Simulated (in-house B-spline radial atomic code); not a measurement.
**Lr³⁸⁺: excited configurations**

How much energy does it take to promote electrons of Lr³⁸⁺ to other shells? Each configuration is solved by itself and compared with the reference.

The numbers are computed with in-house B-spline radial atomic code version 1 (Dirac-Hartree-Fock, average of configuration, Fermi nucleus, basis-set limit), except any that are marked as measured or tabulated.

### Step 1. Starting point

```
element       : lawrencium (Z = 103)
charge        : +38
electrons     : 65
configuration : [Kr] 4d10 4f14 5s2 5p3
Hamiltonian   : Dirac-Coulomb
nucleus       : Fermi, rms radius 5.947 fm
```

The outer shells:

[Kr] 4d10 4f14 5s2 5p3
```
[Kr] core
4d [↑↓][↑↓][↑↓][↑↓][↑↓]
4f [↑↓][↑↓][↑↓][↑↓][↑↓][↑↓][↑↓]
5s [↑↓]
5p [↑ ][↑ ][↑ ]
```

The boxes draw the filling by Hund's rule, which heavy ions in jj coupling don't follow; these runs average over all states of the configuration.

The run's settings:

```ini
Z = 103
electrons = 65.0
configuration = [Kr] 4d10 4f14 5s2 5p3
hamiltonian = dirac
method = hf
spin_polarised = False
nucleus = fermi
rms_radius = 5.946506266393366
mass_number = 266
atomic_mass = 266.119874
speed_of_light = 137.035999084
```

From the earlier run of the reference: total energy -36995.700185 hartree. Levels, eight at most:

```csv
orbital,occupation,energy (eV),<r> (bohr)
4p3/2,4,-2773.11,0.2967
4d3/2,4,-2442.74,0.2885
4d5/2,6,-2359.94,0.2988
4f5/2,6,-1930.66,0.2774
4f7/2,8,-1907.09,0.2822
5s1/2,2,-1646.54,0.5003
5p1/2,1,-1552.76,0.5064
5p3/2,2,-1399.72,0.5609
```

### Step 2. [Kr] 4d9 4f14 5s2 5p3 8d1

The settings differ from step 1 so:

```diff
@@ -2,3 +2,3 @@
 electrons = 65.0
-configuration = [Kr] 4d10 4f14 5s2 5p3
+configuration = [Kr] 4d9 4f14 5s2 5p3 8d1
 hamiltonian = dirac
```

The program writes no log. Results of the run, from its result record (rounded, main fields):

```text
{
  "status": "converged",
  "scf [iteration, energy, orbital gradient]": [
    [1, -36664.7487151, 8.56],
    [2, -36893.2826824, 3.09],
    [3, -36919.2773235, 1.04],
    [4, -36922.4220074, 0.351],
    [5, -36922.7734152, 0.118],
    [6, -36922.8213063, 0.00358],
    [7, -36922.8213373, 0.00012],
    [8, -36922.8213373, 8.63e-06],
    [9, -36922.8213373, 1.36e-07]
  ],
  "energy [hartree]": {"total": -36922.8213374, "kinetic": 48775.650777, "nuclear": -95275.5374362, "coulomb": 10092.6057333, "exact_exchange": -515.540411418},
  "breit [hartree]": {"gaunt": 63.31915, "retardation": -6.5253, "frequency_dependence": -1.730197},
  "qed [hartree]": {"self_energy": 56.57052, "uehling": -17.09561, "wichmann_kroll": 1.019278},
  "recoil [hartree]": 0.04085696,
  "total_with_corrections [hartree]": -36827.2226363,
  "orbitals [hartree, bohr; first row names the columns]": [
    ["name", "occ", "eps", "<r>"],
    ["1s1/2", 2.0, -5717.444, 0.011431],
    ["2s1/2", 2.0, -1165.5217, 0.047012],
    ["2p1/2", 2.0, -1129.6525, 0.037376],
    ["2p3/2", 4.0, -878.26623, 0.049177],
    ["3s1/2", 2.0, -344.16935, 0.12301],
    ["3p1/2", 2.0, -327.69261, 0.11475],
    ["3p3/2", 4.0, -267.3092, 0.13558],
    ["3d3/2", 4.0, -242.14342, 0.11638],
    ["3d5/2", 6.0, -230.8744, 0.12232],
    ["4s1/2", 2.0, -128.85662, 0.26261],
    ["4p1/2", 2.0, -121.02316, 0.25923],
    ["4p3/2", 4.0, -103.77972, 0.29562],
    ["4d3/2", 3.6, -91.76452, 0.28698],
    ["4d5/2", 5.4, -88.693291, 0.29711],
    ["4f5/2", 6.0, -72.946245, 0.27543],
    ["4f7/2", 8.0, -72.068976, 0.28012],
    ["5s1/2", 2.0, -61.853265, 0.49648],
    ["5p1/2", 1.0, -58.391312, 0.50207],
    ["5p3/2", 2.0, -52.637185, 0.55567],
    ["8d3/2", 0.4, -15.003722, 1.8831],
    ["8d5/2", 0.6, -14.827641, 1.9062]
  ],
  "sum_r [bohr^k]": {"-1": 925.3941, "1": 15.86618, "2": 8.72171},
  "energy_minus_base [hartree]": 72.8788475,
  "energy_minus_base_with_corrections [hartree]": 72.7961045
}
```

Wall time 0.91 s (1 thread, shared host).

energy_minus_base is the energy less that of the reference run.

### Step 3. [Kr] 4d9 4f14 5s2 5p3 5f1

The settings differ from step 2 so:

```diff
@@ -2,3 +2,3 @@
 electrons = 65.0
-configuration = [Kr] 4d9 4f14 5s2 5p3 8d1
+configuration = [Kr] 4d9 4f14 5s2 5p3 5f1
 hamiltonian = dirac
```

Result record:

```text
{
  "status": "converged",
  "scf [iteration, energy, orbital gradient]": [
    [1, -36691.388539, 8.53],
    [2, -36913.3656202, 3.13],
    [3, -36942.7445236, 1.03],
    [4, -36946.3189287, 0.348],
    [5, -36946.7053137, 0.126],
    [6, -36946.7620563, 0.00551],
    [7, -36946.7621286, 0.000215],
    [8, -36946.7621287, 2.85e-06],
    [9, -36946.7621287, 1.23e-07]
  ],
  "energy [hartree]": {"total": -36946.7621287, "kinetic": 48798.3985781, "nuclear": -95392.678292, "coulomb": 10163.68373, "exact_exchange": -516.166144933},
  "breit [hartree]": {"gaunt": 63.32119, "retardation": -6.526217, "frequency_dependence": -1.729782},
  "qed [hartree]": {"self_energy": 56.56707, "uehling": -17.09486, "wichmann_kroll": 1.019234},
  "recoil [hartree]": 0.04086592,
  "total_with_corrections [hartree]": -36851.1646329,
  "orbitals [hartree, bohr; first row names the columns]": [
    ["name", "occ", "eps", "<r>"],
    ["1s1/2", 2.0, -5716.2967, 0.011431],
    ["2s1/2", 2.0, -1164.3485, 0.047011],
    ["2p1/2", 2.0, -1128.486, 0.037375],
    ["2p3/2", 4.0, -877.09128, 0.049176],
    ["3s1/2", 2.0, -342.98618, 0.12302],
    ["3p1/2", 2.0, -326.50941, 0.11475],
    ["3p3/2", 4.0, -266.13498, 0.1356],
    ["3d3/2", 4.0, -240.96426, 0.11639],
    ["3d5/2", 6.0, -229.69643, 0.12233],
    ["4s1/2", 2.0, -127.76577, 0.26275],
    ["4p1/2", 2.0, -119.93095, 0.25938],
    ["4p3/2", 4.0, -102.71439, 0.29586],
    ["4d3/2", 3.6, -90.693984, 0.28729],
    ["4d5/2", 5.4, -87.629832, 0.29747],
    ["4f5/2", 6.0, -71.870683, 0.27587],
    ["4f7/2", 8.0, -70.996694, 0.28058],
    ["5s1/2", 2.0, -60.960406, 0.49794],
    ["5p1/2", 1.0, -57.509618, 0.50376],
    ["5p3/2", 2.0, -51.809178, 0.55792],
    ["5f5/2", 0.42857, -39.004656, 0.603],
    ["5f7/2", 0.57143, -38.740362, 0.60835]
  ],
  "sum_r [bohr^k]": {"-1": 926.5314, "1": 14.59551, "2": 5.133418},
  "energy_minus_base [hartree]": 48.9380561,
  "energy_minus_base_with_corrections [hartree]": 48.854108
}
```

Wall time 0.84 s (1 thread, shared host).

### Step 4. Configuration [Kr] 4d10 4f14 5s2 5p2 7d1

The settings differ from step 3 so:

```diff
@@ -2,3 +2,3 @@
 electrons = 65.0
-configuration = [Kr] 4d9 4f14 5s2 5p3 5f1
+configuration = [Kr] 4d10 4f14 5s2 5p2 7d1
 hamiltonian = dirac
```

Result record:

```text
{
  "status": "converged",
  "scf [iteration, energy, orbital gradient]": [
    [1, -36707.4197857, 8.25],
    [2, -36931.591227, 3.06],
    [3, -36958.9301807, 1.01],
    [4, -36962.1518899, 0.342],
    [5, -36962.4952321, 0.116],
    [6, -36962.545771, 0.00274],
    [7, -36962.5457893, 0.000116],
    [8, -36962.5457893, 7.76e-06],
    [9, -36962.5457893, 1.1e-07]
  ],
  "energy [hartree]": {"total": -36962.5457893, "kinetic": 48807.0185804, "nuclear": -95419.8544515, "coulomb": 10170.8077833, "exact_exchange": -520.517701539},
  "breit [hartree]": {"gaunt": 63.34822, "retardation": -6.529343, "frequency_dependence": -1.725846},
  "qed [hartree]": {"self_energy": 56.55082, "uehling": -17.09116, "wichmann_kroll": 1.018978},
  "recoil [hartree]": 0.04085038,
  "total_with_corrections [hartree]": -36866.93327,
  "orbitals [hartree, bohr; first row names the columns]": [
    ["name", "occ", "eps", "<r>"],
    ["1s1/2", 2.0, -5715.9568, 0.011431],
    ["2s1/2", 2.0, -1163.9531, 0.047014],
    ["2p1/2", 2.0, -1128.0836, 0.037377],
    ["2p3/2", 4.0, -876.70181, 0.049181],
    ["3s1/2", 2.0, -342.7802, 0.12305],
    ["3p1/2", 2.0, -326.28149, 0.11479],
    ["3p3/2", 4.0, -265.94459, 0.13566],
    ["3d3/2", 4.0, -240.75453, 0.11632],
    ["3d5/2", 6.0, -229.49863, 0.12225],
    ["4s1/2", 2.0, -127.84147, 0.26316],
    ["4p1/2", 2.0, -120.03028, 0.25984],
    ["4p3/2", 4.0, -102.88118, 0.29641],
    ["4d3/2", 4.0, -90.761463, 0.28808],
    ["4d5/2", 6.0, -87.712376, 0.29837],
    ["4f5/2", 6.0, -71.953212, 0.27693],
    ["4f7/2", 8.0, -71.084983, 0.2817],
    ["5s1/2", 2.0, -61.169644, 0.49847],
    ["5p1/2", 0.66667, -57.822814, 0.50438],
    ["5p3/2", 1.3333, -52.150795, 0.55839],
    ["7d3/2", 0.4, -20.306742, 1.3757],
    ["7d5/2", 0.6, -20.029098, 1.3956]
  ],
  "sum_r [bohr^k]": {"-1": 926.7952, "1": 15.16015, "2": 6.664504},
  "energy_minus_base [hartree]": 33.1543956,
  "energy_minus_base_with_corrections [hartree]": 33.0854708
}
```

Run time: 0.86 s. Hardware: 1 thread, shared host.

### Step 5. Configuration [Kr] 4d10 4f13 5s2 5p3 7g1

The settings differ from step 4 so:

```diff
@@ -2,3 +2,3 @@
 electrons = 65.0
-configuration = [Kr] 4d10 4f14 5s2 5p2 7d1
+configuration = [Kr] 4d10 4f13 5s2 5p3 7g1
 hamiltonian = dirac
```

Result record:

```text
{
  "status": "converged",
  "scf [iteration, energy, orbital gradient]": [
    [1, -36689.2613852, 8.54],
    [2, -36913.9918054, 3.01],
    [3, -36938.5098402, 1.02],
    [4, -36941.5182612, 0.346],
    [5, -36941.8627696, 0.114],
    [6, -36941.9077967, 0.00274],
    [7, -36941.9078139, 0.000116],
    [8, -36941.9078139, 7.62e-06],
    [9, -36941.9078139, 1.17e-07]
  ],
  "energy [hartree]": {"total": -36941.9078139, "kinetic": 48798.0872064, "nuclear": -95326.1182196, "coulomb": 10102.6828125, "exact_exchange": -516.55961318},
  "breit [hartree]": {"gaunt": 63.39524, "retardation": -6.537383, "frequency_dependence": -1.730958},
  "qed [hartree]": {"self_energy": 56.57259, "uehling": -17.09489, "wichmann_kroll": 1.019236},
  "recoil [hartree]": 0.04086756,
  "total_with_corrections [hartree]": -36846.2431056,
  "orbitals [hartree, bohr; first row names the columns]": [
    ["name", "occ", "eps", "<r>"],
    ["1s1/2", 2.0, -5716.9454, 0.011431],
    ["2s1/2", 2.0, -1165.1372, 0.047017],
    ["2p1/2", 2.0, -1129.2323, 0.03738],
    ["2p3/2", 4.0, -877.89975, 0.049185],
    ["3s1/2", 2.0, -344.07838, 0.12303],
    ["3p1/2", 2.0, -327.57816, 0.11477],
    ["3p3/2", 4.0, -267.2233, 0.13561],
    ["3d3/2", 4.0, -242.02521, 0.11628],
    ["3d5/2", 6.0, -230.76942, 0.12221],
    ["4s1/2", 2.0, -128.8105, 0.26255],
    ["4p1/2", 2.0, -121.00294, 0.25917],
    ["4p3/2", 4.0, -103.73931, 0.29549],
    ["4d3/2", 4.0, -91.603061, 0.28702],
    ["4d5/2", 6.0, -88.525261, 0.29718],
    ["4f5/2", 5.5714, -72.913212, 0.27519],
    ["4f7/2", 7.4286, -72.032791, 0.27988],
    ["5s1/2", 2.0, -61.713926, 0.4965],
    ["5p1/2", 1.0, -58.251935, 0.5021],
    ["5p3/2", 2.0, -52.501305, 0.55578],
    ["7g7/2", 0.44444, -16.481531, 1.506],
    ["7g9/2", 0.55556, -16.461656, 1.5086]
  ],
  "sum_r [bohr^k]": {"-1": 925.8852, "1": 15.48779, "2": 7.293735},
  "energy_minus_base [hartree]": 53.792371,
  "energy_minus_base_with_corrections [hartree]": 53.7756353
}
```

Wall time 1 s (1 thread, shared host).

### Step 6. Configuration [Kr] 4d10 4f13 5s2 5p4

The settings differ from step 5 so:

```diff
@@ -2,3 +2,3 @@
 electrons = 65.0
-configuration = [Kr] 4d10 4f13 5s2 5p3 7g1
+configuration = [Kr] 4d10 4f13 5s2 5p4
 hamiltonian = dirac
```

Result record:

```text
{
  "status": "converged",
  "scf [iteration, energy, orbital gradient]": [
    [1, -36729.6740748, 8.84],
    [2, -36950.9281994, 3.07],
    [3, -36975.6714252, 1.04],
    [4, -36978.6812122, 0.345],
    [5, -36979.0224944, 0.116],
    [6, -36979.0677025, 0.00267],
    [7, -36979.0677188, 0.00012],
    [8, -36979.0677188, 8.11e-06],
    [9, -36979.0677188, 1.42e-07]
  ],
  "energy [hartree]": {"total": -36979.0677188, "kinetic": 48843.2589696, "nuclear": -95478.7109051, "coulomb": 10175.1498813, "exact_exchange": -518.765664636},
  "breit [hartree]": {"gaunt": 63.48066, "retardation": -6.549935, "frequency_dependence": -1.734808},
  "qed [hartree]": {"self_energy": 56.5827, "uehling": -17.09582, "wichmann_kroll": 1.019329},
  "recoil [hartree]": 0.04087073,
  "total_with_corrections [hartree]": -36883.324711,
  "orbitals [hartree, bohr; first row names the columns]": [
    ["name", "occ", "eps", "<r>"],
    ["1s1/2", 2.0, -5715.5045, 0.011431],
    ["2s1/2", 2.0, -1163.8284, 0.047019],
    ["2p1/2", 2.0, -1127.9026, 0.037382],
    ["2p3/2", 4.0, -876.60221, 0.049188],
    ["3s1/2", 2.0, -342.90213, 0.12305],
    ["3p1/2", 2.0, -326.39671, 0.11478],
    ["3p3/2", 4.0, -266.0648, 0.13563],
    ["3d3/2", 4.0, -240.83646, 0.11631],
    ["3d5/2", 6.0, -229.58793, 0.12224],
    ["4s1/2", 2.0, -127.77243, 0.26267],
    ["4p1/2", 2.0, -119.96747, 0.25929],
    ["4p3/2", 4.0, -102.72961, 0.29575],
    ["4d3/2", 4.0, -90.571438, 0.28739],
    ["4d5/2", 6.0, -87.500252, 0.29757],
    ["4f5/2", 5.5714, -71.867192, 0.2757],
    ["4f7/2", 7.4286, -70.989376, 0.28039],
    ["5s1/2", 2.0, -61.015888, 0.49826],
    ["5p1/2", 1.3333, -57.454294, 0.504],
    ["5p3/2", 2.6667, -51.749176, 0.55822]
  ],
  "sum_r [bohr^k]": {"-1": 927.3667, "1": 14.54323, "2": 5.053518},
  "energy_minus_base [hartree]": 16.6324661,
  "energy_minus_base_with_corrections [hartree]": 16.6940298
}
```

Wall time 0.72 s (1 thread, shared host).

### Step 7. All configurations in order

| net move | configuration | energy above the reference (eV) | with Breit, QED, recoil (eV) | largest <r> (bohr) |
| --- | --- | --- | --- | --- |
| 4f → 5p | [Kr] 4d10 4f13 5s2 5p4 | 452.59 | 454.27 | 0.558 |
| 5p → 7d | [Kr] 4d10 4f14 5s2 5p2 7d1 | 902.18 | 900.30 | 1.40 |
| 4d → 5f | [Kr] 4d9 4f14 5s2 5p3 5f1 | 1331.67 | 1329.39 | 0.608 |
| 4f → 7g | [Kr] 4d10 4f13 5s2 5p3 7g1 | 1463.76 | 1463.31 | 1.51 |
| 4d → 8d | [Kr] 4d9 4f14 5s2 5p3 8d1 | 1983.13 | 1980.88 | 1.91 |

Quantum defects of the promoted electron, δ = n − ζ/√(−2ε) with ζ = 39 and ε its orbital energy in hartree:

| promotion | δ |
| --- | --- |
| 5p → 7d | 0.855 |
| 4f → 7g | 0.205 |
| 4d → 8d | 0.855 |

What this shows: At the bottom stands 4f → 5p (452.59 eV), at the top 4d → 8d (1983.13 eV). 2 of them lie more than 2 % above the ionisation threshold that Koopmans' theorem gives (1399.72 eV), where such states can decay by emitting an electron. Two partly filled shells share a symmetry and can mix in the average, which may lower the energy, for: 4d → 8d. These are averages over configurations, without correlation, not spectroscopic levels.
